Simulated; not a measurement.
**WH (quartet): correlated methods under varied settings**

Aim: run WH (quartet) at one geometry under a spread of methods and options, and see what each costs and gives.

Computed with an electronic-structure code, Gaussian basis. Level: the settings change from run to run.

15 further runs of the same task are left out: 6 that didn't finish, 9 set aside as unsound or not needed.

### 1 What is computed

The geometry is a PBE0/def2-TZVP stationary point (not a proven minimum) of the parent state, kept for this charge and spin. No spin-orbit coupling is included. Elements past krypton take def2 core potentials.

2 atoms, charge 0, spin multiplicity 4.

Atoms are counted from 1 here; the program's logs count them from 0.

Bond lengths: W1–H2 1.684 Å.

### 2 CASSCF(3,4)/def2-SVP

The input, in.yaml:

```yaml
crystal:
  periodic: [false, false, false]
  atoms:
    - {symbol: W, position_ang: [0.000000, 0.000000, 0.000000]}
    - {symbol: H, position_ang: [0.000000, 0.000000, 1.684351]}
basis:
  gaussian: {orbitals: def2-SVP, point_charges: [{charge: -0.50, position_ang: [3.595, 0.581, -0.173]}]}
magnetization: {spin_polarized: false, initial_magnetization: 3}
correlation: {active_space: {window: {electrons: 3, orbitals: 4}, states: [{multiplicity: 4, weights: [0.5, 0.5]}], root: 1}}
accuracy: high
scf: {lower_state_search: off}
output: {forces: true}
```

Started as:

```console
$ dft run in.yaml --threads 1 --pin off --events-out ev --progress --plain --max-ram 2393MiB
```

The program printed:

```text
Functional definition: HF
  name "HF"
  cite "Fock, Z. Phys. 61, 126 (1930) doi:10.1007/BF01340294"
  parent pbe
  exchange = exact_x
  correlation = 0
these checks for a lower state are left out or cut short: stability, starts, cluster_reference, orbital_swaps, neighbouring_geometries, increment
707 factors; integrals over basis functions are off by at most 3.4e-9 eV
mean field evaluation 1: about -1817.8851 eV, gradient 1.2e1 eV
mean field evaluation 2: about -1817.8877 eV, gradient 1.2e1 eV
mean field evaluation 4: about -1818.9142 eV, gradient 1.5e0 eV
mean field evaluation 8: about -1818.9372 eV, gradient 1.4e-1 eV
mean field evaluation 16: about -1818.9413 eV, gradient 3.0e-3 eV
mean field -1818.94129985 eV, -66.8448598469 hartree, gradient 9.3e-8 eV, S^2 3.750000; 0 other end points of the search recorded, 0 dependent functions left out
reference -1818.94129985 eV, -66.8448598469 hartree; 9, 6 occupied and 28, 31 virtual orbitals, 707 factors
state -1818.92635310 eV, -66.8443105640 hartree
state -1818.91400064 eV, -66.8438566194 hartree
the calculation of the forces begins
Total energy: -1818.91400064 eV, -66.8438566194 hartree
Atom 0 at     0.000000     0.000000     0.000000 Å, force     0.229032     0.037015    -0.009878 eV/Å
Atom 1 at     0.000000     0.000000     1.684351 Å, force    -0.080093    -0.012944     0.040236 eV/Å
Dipole moment:     0.389533     0.062954    -0.392103 e Å
Checks for a lower state left out: stability, starts, cluster_reference, orbital_swaps, neighbouring_geometries, increment
```

Run time: 0.84 s. Hardware: 1 thread of Arm Neoverse V1, shared host.

From the report: 4 determinants; active occupations (of the averaged states) 1.00, 1.00, 0.50, 0.50.

### 3 BCCD on ROHF/def2-SVP

The input, in.yaml:

```yaml
crystal:
  periodic: [false, false, false]
  atoms:
    - {symbol: W, position_ang: [0.000000, 0.000000, 0.000000]}
    - {symbol: H, position_ang: [0.000000, 0.000000, 1.684351]}
basis:
  gaussian: {orbitals: def2-SVP, fitting: {mean_field: def2-universal-jkfit}}
magnetization: {spin_polarized: false, initial_magnetization: 3}
correlation: {method: bccd, electrons: valence}
scf: {omitted_lower_state_checks: [cluster_reference]}
output: {forces: true}
```

Same command.

The program printed, shortened:

```text
Functional definition: HF
  name "HF"
  cite "Fock, Z. Phys. 61, 126 (1930) doi:10.1007/BF01340294"
  parent pbe
[...]
245 factors; integrals over basis functions are off by at most 3.0e-1 eV
[...]
mean field -1818.78442623 eV, -66.8390948476 hartree, gradient 2.8e-6 eV, S^2 3.750000; 19 other end points of the search recorded, 0 dependent functions left out
reference -1818.78442623 eV, -66.8390948476 hartree; 9, 6 occupied and 28, 31 virtual orbitals, 245 factors
second order -6.27159881 eV of doubles, -0.12525074 eV of singles
cycle   1  -6.43352377 eV  change   -3.4e-2 eV  update   8.3e-2
[...]
cycle  22  -6.69258811 eV  change    9.2e-8 eV  update   9.2e-8
[...]
Total energy: -1825.47701434 eV, -67.0850429242 hartree
Atom 0 at     0.000000     0.000000     0.000000 Å, force    -0.000000    -0.000000     0.212916 eV/Å
Atom 1 at     0.000000     0.000000     1.684351 Å, force     0.000000     0.000000    -0.212916 eV/Å
Dipole moment:     0.000000    -0.000000    -0.309484 e Å
Checks for a lower state left out: cluster_reference
```

Run time: 4.7 s. Hardware: 1 thread of Arm Neoverse V1, shared host.

From the report: correlation -6.6926 eV; largest double amplitude 0.14.

### 4 BCCD(T) on UHF/def2-SVPD

The input, in.yaml:

```yaml
crystal:
  periodic: [false, false, false]
  atoms:
    - {symbol: W, position_ang: [0.000000, 0.000000, 0.000000]}
    - {symbol: H, position_ang: [0.000000, 0.000000, 1.684351]}
basis:
  gaussian: {orbitals: def2-SVPD}
magnetization: {spin_polarized: true, initial_magnetization: 3}
correlation: {method: bccd_t, electrons: valence}
```

The command is unchanged.

The program printed, shortened:

```text
Functional definition: HF
  name "HF"
  cite "Fock, Z. Phys. 61, 126 (1930) doi:10.1007/BF01340294"
  parent pbe
[...]
403 factors; integrals over basis functions are off by at most 8.4e-4 eV
[...]
mean field -1819.34618884 eV, -66.8597392428 hartree, gradient 2.1e-6 eV, S^2 4.536000; 25 other end points of the search recorded, 0 dependent functions left out
determinant -1819.34618884 eV, -66.8597392428 hartree, with singles and doubles -1825.83032982 eV, -67.0980270287 hartree
determinant -1819.32073421 eV, -66.8588038025 hartree, with singles and doubles -1825.84874785 eV, -67.0987038789 hartree
determinant -1819.11379799 eV, -66.8511990366 hartree, with singles and doubles -1825.79690205 eV, -67.0967985808 hartree
determinant -1819.08734864 eV, -66.8502270409 hartree, with singles and doubles -1825.54865450 eV, -67.0876756516 hartree
[...]
determinant -1819.32073421 eV, -66.8588038025 hartree, with singles and doubles -1825.87460848 eV, -67.0996542393 hartree
determinant -1819.11379799 eV, -66.8511990366 hartree, with singles and doubles -1825.80365550 eV, -67.0970467654 hartree
determinant -1819.08734864 eV, -66.8502270409 hartree, with singles and doubles -1825.56759729 eV, -67.0883717863 hartree
determinant -1818.82307456 eV, -66.8405151477 hartree, with singles and doubles -1825.49440865 eV, -67.0856821535 hartree
[...]
reference -1818.82307457 eV, -66.8405151479 hartree; 9, 6 occupied and 34, 37 virtual orbitals, 403 factors
second order -5.96384504 eV of doubles, -0.00000000 eV of singles
cycle   1  -6.65134903 eV  change    2.0e-2 eV  update   8.4e-3
[...]
cycle  14  -6.65691599 eV  change   -7.2e-6 eV  update   6.3e-6
perturbative correction -0.79797438 eV, -0.0293250174 hartree
WARN: the results are in doubt because among natural orbitals the method converges to other amplitudes
Total energy: -1826.27796494 eV, -67.1144773159 hartree
In doubt: among natural orbitals the method converges to other amplitudes
```

It took 19 s on 1 thread of Arm Neoverse V1, shared host.

From the report: ⟨S²⟩ of the determinant 4.762 (pure quartet: 3.75); correlation -7.4549 eV; largest double amplitude 0.25. The determinant is far from a pure spin state, so its energy mixes those of several spin states (harmless only where they are near-degenerate, as at dissociation). The program marks this result as in doubt; its last lines say why.

### 5 CCSDT on UHF/def2-SVP

in.yaml, as its differences from that of step 4:

```diff
@@ -6,4 +6,4 @@
 basis:
-  gaussian: {orbitals: def2-SVPD}
+  gaussian: {orbitals: def2-SVP}
 magnetization: {spin_polarized: true, initial_magnetization: 3}
-correlation: {method: bccd_t, electrons: valence}
+correlation: {method: ccsdt, electrons: outside_noble_gas}
```

Same command.

The program printed:

```text
Functional definition: HF
  name "HF"
  cite "Fock, Z. Phys. 61, 126 (1930) doi:10.1007/BF01340294"
  parent pbe
  exchange = exact_x
  correlation = 0
660 factors; integrals over basis functions are off by at most 2.1e-7 eV
mean field evaluation 1: about -1818.1482 eV, gradient 1.0e1 eV
mean field evaluation 2: about -1818.1508 eV, gradient 1.0e1 eV
mean field evaluation 4: about -1818.9656 eV, gradient 1.4e0 eV
mean field evaluation 8: about -1819.0491 eV, gradient 2.2e-1 eV
mean field evaluation 16: about -1819.0600 eV, gradient 1.7e-6 eV
mean field evaluation 32: about -1819.2818 eV, gradient 1.2e-6 eV
mean field evaluation 64: about -1818.7683 eV, gradient 3.8e-5 eV
mean field evaluation 96: about -1818.1482 eV, gradient 1.0e1 eV
mean field evaluation 128: about -1818.7683 eV, gradient 1.9e-6 eV
mean field evaluation 160: about -1819.2805 eV, gradient 5.1e-2 eV
mean field evaluation 192: about -1818.6459 eV, gradient 4.3e0 eV
mean field evaluation 224: about -1819.2768 eV, gradient 1.9e-1 eV
mean field evaluation 256: about -1819.2817 eV, gradient 8.6e-2 eV
mean field evaluation 288: about -1819.2818 eV, gradient 1.3e-3 eV
mean field evaluation 320: about -1818.7140 eV, gradient 3.0e0 eV
mean field evaluation 352: about -1818.5622 eV, gradient 5.1e-1 eV
mean field evaluation 384: about -1818.6047 eV, gradient 2.3e-1 eV
mean field evaluation 416: about -1819.0446 eV, gradient 6.7e-2 eV
mean field evaluation 448: about -1818.6354 eV, gradient 3.3e0 eV
mean field evaluation 480: about -1819.2818 eV, gradient 1.1e-3 eV
mean field evaluation 512: about -1819.2818 eV, gradient 7.1e-3 eV
mean field evaluation 544: about -1819.2799 eV, gradient 4.2e-2 eV
mean field evaluation 576: about -1819.2767 eV, gradient 7.9e-2 eV
mean field evaluation 608: about -1818.1552 eV, gradient 1.0e0 eV
mean field evaluation 640: about -1818.5969 eV, gradient 9.0e-1 eV
mean field evaluation 672: about -1819.2808 eV, gradient 3.1e-2 eV
mean field evaluation 704: about -1819.2797 eV, gradient 4.3e-2 eV
mean field evaluation 736: about -1817.7772 eV, gradient 6.6e-1 eV
mean field evaluation 768: about -1819.0074 eV, gradient 2.5e-1 eV
mean field evaluation 800: about -1819.0075 eV, gradient 5.8e-2 eV
mean field evaluation 832: about -1819.0077 eV, gradient 9.8e-3 eV
mean field evaluation 864: about -1817.8805 eV, gradient 1.4e0 eV
mean field evaluation 896: about -1818.0416 eV, gradient 1.3e0 eV
mean field evaluation 928: about -1819.2729 eV, gradient 1.8e-6 eV
mean field -1819.28179917 eV, -66.8573729660 hartree, gradient 1.2e-6 eV, S^2 4.525239; 25 other end points of the search recorded, 0 dependent functions left out
determinant -1819.28179917 eV, -66.8573729660 hartree, with singles and doubles -1822.37463603 eV, -66.9710326243 hartree
determinant -1819.27292942 eV, -66.8570470088 hartree, with singles and doubles -1822.38189509 eV, -66.9712993896 hartree
determinant -1819.05999806 eV, -66.8492219255 hartree, with singles and doubles -1822.22890582 eV, -66.9656771376 hartree
determinant -1819.00755900 eV, -66.8472948256 hartree, with singles and doubles -1821.98538560 eV, -66.9567279349 hartree
determinant -1818.76825673 eV, -66.8385006293 hartree, with singles and doubles -1822.09163646 eV, -66.9606325819 hartree
determinant -1818.73690778 eV, -66.8373485767 hartree, with singles and doubles -1821.98907277 eV, -66.9568634359 hartree
determinant -1817.61165412 eV, -66.7959962676 hartree, with singles and doubles -1820.22265721 eV, -66.8919488612 hartree
determinant -1819.28179917 eV, -66.8573729660 hartree, with singles and doubles -1822.57438858 eV, -66.9783733948 hartree
determinant -1819.27292942 eV, -66.8570470088 hartree, with singles and doubles -1822.57640074 eV, -66.9784473405 hartree
determinant -1819.05999806 eV, -66.8492219255 hartree, with singles and doubles -1822.23404552 eV, -66.9658660182 hartree
determinant -1819.00755900 eV, -66.8472948256 hartree, with singles and doubles -1821.99916502 eV, -66.9572343193 hartree
determinant -1818.76825673 eV, -66.8385006293 hartree, with singles and doubles -1822.47254223 eV, -66.9746306106 hartree
determinant -1818.73690778 eV, -66.8373485767 hartree, with singles and doubles -1822.45246919 eV, -66.9738929400 hartree
4 core orbitals not correlated: weight in the atoms' cores, before any rotation towards them, 0.999 or more for the frozen orbitals, at most 0.000 for the correlated occupied ones
reference -1819.27292942 eV, -66.8570470088 hartree; 5, 2 occupied and 28, 31 virtual orbitals, 660 factors
second order -2.50317879 eV of doubles, -0.00000000 eV of singles
cycle   1  -2.81561894 eV  change   -3.1e-1 eV  update   7.2e-2
cycle   2  -3.03343365 eV  change   -2.2e-1 eV  update   4.3e-2
cycle   3  -3.12630403 eV  change   -9.3e-2 eV  update   3.2e-2
cycle   4  -3.16222438 eV  change   -3.6e-2 eV  update   2.6e-2
cycle   5  -3.19196288 eV  change   -3.0e-2 eV  update   2.4e-2
cycle   6  -3.21998719 eV  change   -2.8e-2 eV  update   2.4e-2
cycle   7  -3.22498139 eV  change   -5.0e-3 eV  update   2.4e-2
cycle   8  -3.19959204 eV  change    2.5e-2 eV  update   2.4e-2
cycle   9  -3.15368713 eV  change    4.6e-2 eV  update   2.3e-2
cycle  10  -3.11348006 eV  change    4.0e-2 eV  update   2.1e-2
cycle  11  -3.09933009 eV  change    1.4e-2 eV  update   1.6e-2
cycle  12  -3.09024956 eV  change    9.1e-3 eV  update   1.2e-2
cycle  13  -3.10355349 eV  change   -1.3e-2 eV  update   8.8e-3
cycle  14  -3.08488294 eV  change    1.9e-2 eV  update   6.3e-3
cycle  15  -3.08623174 eV  change   -1.3e-3 eV  update   6.8e-3
cycle  16  -3.08790776 eV  change   -1.7e-3 eV  update   5.0e-3
cycle  17  -3.08727737 eV  change    6.3e-4 eV  update   3.1e-3
cycle  18  -3.08865559 eV  change   -1.4e-3 eV  update   2.2e-3
cycle  19  -3.08727784 eV  change    1.4e-3 eV  update   1.6e-3
cycle  20  -3.08709544 eV  change    1.8e-4 eV  update   1.2e-3
cycle  21  -3.08816824 eV  change   -1.1e-3 eV  update   8.8e-4
cycle  22  -3.08945375 eV  change   -1.3e-3 eV  update   6.3e-4
cycle  23  -3.09077551 eV  change   -1.3e-3 eV  update   4.6e-4
cycle  24  -3.09136889 eV  change   -5.9e-4 eV  update   3.1e-4
cycle  25  -3.09141120 eV  change   -4.2e-5 eV  update   1.8e-4
cycle  26  -3.09151389 eV  change   -1.0e-4 eV  update   1.4e-4
cycle  27  -3.09161935 eV  change   -1.1e-4 eV  update   9.7e-5
cycle  28  -3.09179199 eV  change   -1.7e-4 eV  update   7.2e-5
cycle  29  -3.09183543 eV  change   -4.3e-5 eV  update   4.6e-5
cycle  30  -3.09186464 eV  change   -2.9e-5 eV  update   3.4e-5
cycle  31  -3.09186774 eV  change   -3.1e-6 eV  update   2.7e-5
cycle  32  -3.09186559 eV  change    2.2e-6 eV  update   2.0e-5
cycle  33  -3.09186223 eV  change    3.4e-6 eV  update   1.5e-5
cycle  34  -3.09185415 eV  change    8.1e-6 eV  update   1.1e-5
cycle  35  -3.09184952 eV  change    4.6e-6 eV  update   8.9e-6
cycle  36  -3.09184605 eV  change    3.5e-6 eV  update   7.4e-6
cycle  37  -3.09184428 eV  change    1.8e-6 eV  update   6.4e-6
cycle  38  -3.09184382 eV  change    4.6e-7 eV  update   5.4e-6
cycle  39  -3.09184350 eV  change    3.3e-7 eV  update   4.8e-6
cycle  40  -3.09184293 eV  change    5.7e-7 eV  update   4.5e-6
cycle  41  -3.09184160 eV  change    1.3e-6 eV  update   4.4e-6
cycle  42  -3.09183929 eV  change    2.3e-6 eV  update   4.3e-6
cycle  43  -3.09183805 eV  change    1.2e-6 eV  update   4.3e-6
cycle  44  -3.09183551 eV  change    2.5e-6 eV  update   4.2e-6
cycle  45  -3.09183498 eV  change    5.3e-7 eV  update   4.1e-6
cycle  46  -3.09183516 eV  change   -1.8e-7 eV  update   4.1e-6
cycle  47  -3.09183456 eV  change    6.0e-7 eV  update   4.2e-6
cycle  48  -3.09182912 eV  change    5.4e-6 eV  update   4.0e-6
cycle  49  -3.09182281 eV  change    6.3e-6 eV  update   3.5e-6
cycle  50  -3.09181596 eV  change    6.8e-6 eV  update   2.9e-6
cycle  51  -3.09181279 eV  change    3.2e-6 eV  update   2.0e-6
cycle  52  -3.09181044 eV  change    2.4e-6 eV  update   1.3e-6
cycle  53  -3.09180888 eV  change    1.6e-6 eV  update   1.0e-6
cycle  54  -3.09180831 eV  change    5.7e-7 eV  update   7.5e-7
cycle  55  -3.09180768 eV  change    6.4e-7 eV  update   5.3e-7
cycle  56  -3.09180706 eV  change    6.2e-7 eV  update   4.0e-7
cycle  57  -3.09180666 eV  change    3.9e-7 eV  update   3.1e-7
the amplitudes ended above the screening CCSD energy; trying again from the screening CCSD amplitudes
cycle   1  -3.30347084 eV  change    4.8e-7 eV  update   7.7e-2
cycle   2  -3.38376475 eV  change   -8.0e-2 eV  update   3.8e-2
cycle   3  -3.39741870 eV  change   -1.4e-2 eV  update   3.0e-2
cycle   4  -3.37915562 eV  change    1.8e-2 eV  update   3.0e-2
cycle   5  -3.45301365 eV  change   -7.4e-2 eV  update   3.0e-2
cycle   6  -3.50590291 eV  change   -5.3e-2 eV  update   2.8e-2
cycle   7  -3.47499981 eV  change    3.1e-2 eV  update   2.8e-2
cycle   8  -3.63786361 eV  change   -1.6e-1 eV  update   2.9e-2
cycle   9  -3.76732168 eV  change   -1.3e-1 eV  update   2.4e-2
cycle  10  -3.83570682 eV  change   -6.8e-2 eV  update   1.7e-2
cycle  11  -3.84696143 eV  change   -1.1e-2 eV  update   1.3e-2
cycle  12  -4.00425304 eV  change   -1.6e-1 eV  update   1.0e-2
cycle  13  -3.88603593 eV  change    1.2e-1 eV  update   1.7e-2
cycle  14  -3.86750879 eV  change    1.9e-2 eV  update   9.5e-3
cycle  15  -3.90349241 eV  change   -3.6e-2 eV  update   1.0e-2
cycle  16  -3.92757836 eV  change   -2.4e-2 eV  update   4.7e-3
cycle  17  -3.92666614 eV  change    9.1e-4 eV  update   1.3e-3
cycle  18  -3.92631277 eV  change    3.5e-4 eV  update   8.7e-4
cycle  19  -3.92888628 eV  change   -2.6e-3 eV  update   6.9e-4
cycle  20  -3.93022724 eV  change   -1.3e-3 eV  update   3.6e-4
cycle  21  -3.92956799 eV  change    6.6e-4 eV  update   2.3e-4
cycle  22  -3.92982842 eV  change   -2.6e-4 eV  update   1.5e-4
cycle  23  -3.92947205 eV  change    3.6e-4 eV  update   8.6e-5
cycle  24  -3.92974147 eV  change   -2.7e-4 eV  update   5.5e-5
cycle  25  -3.92971854 eV  change    2.3e-5 eV  update   2.5e-5
cycle  26  -3.92971096 eV  change    7.6e-6 eV  update   1.7e-5
cycle  27  -3.92969685 eV  change    1.4e-5 eV  update   1.0e-5
cycle  28  -3.92969114 eV  change    5.7e-6 eV  update   6.9e-6
cycle  29  -3.92969148 eV  change   -3.4e-7 eV  update   5.0e-6
cycle  30  -3.92969246 eV  change   -9.9e-7 eV  update   3.1e-6
cycle  31  -3.92968849 eV  change    4.0e-6 eV  update   2.1e-6
cycle  32  -3.92968527 eV  change    3.2e-6 eV  update   1.3e-6
cycle  33  -3.92968485 eV  change    4.2e-7 eV  update   1.1e-6
cycle  34  -3.92968636 eV  change   -1.5e-6 eV  update   7.6e-7
cycle  35  -3.92968702 eV  change   -6.6e-7 eV  update   6.5e-7
cycle  36  -3.92968827 eV  change   -1.2e-6 eV  update   4.6e-7
cycle  37  -3.92968823 eV  change    4.1e-8 eV  update   3.6e-7
cycle  38  -3.92968833 eV  change   -1.0e-7 eV  update   2.9e-7
cycle  39  -3.92968839 eV  change   -5.2e-8 eV  update   3.1e-7
cycle  40  -3.92968846 eV  change   -7.6e-8 eV  update   2.3e-7
cycle  41  -3.92968825 eV  change    2.1e-7 eV  update   2.7e-7
cycle   1  -3.92968835 eV  update   2.5e-7
cycle   2  -3.92968834 eV  change    8.5e-9 eV  update   1.5e-7
WARN: the amplitudes ended 0.212 eV above the screening CCSD of this reference; a lower solution may exist
Total energy: -1822.36473609 eV, -66.9706688080 hartree
```

Wall time 23 s (1 thread of Arm Neoverse V1, shared host).

From the report: ⟨S²⟩ of the determinant 4.514 (pure quartet: 3.75); correlation -3.0918 eV; T1 0.148; largest double amplitude 0.26. The determinant is far from a pure spin state, so its energy mixes those of several spin states (harmless only where they are near-degenerate, as at dissociation). The report marks this result as in doubt.

[end of part 1 of 2]
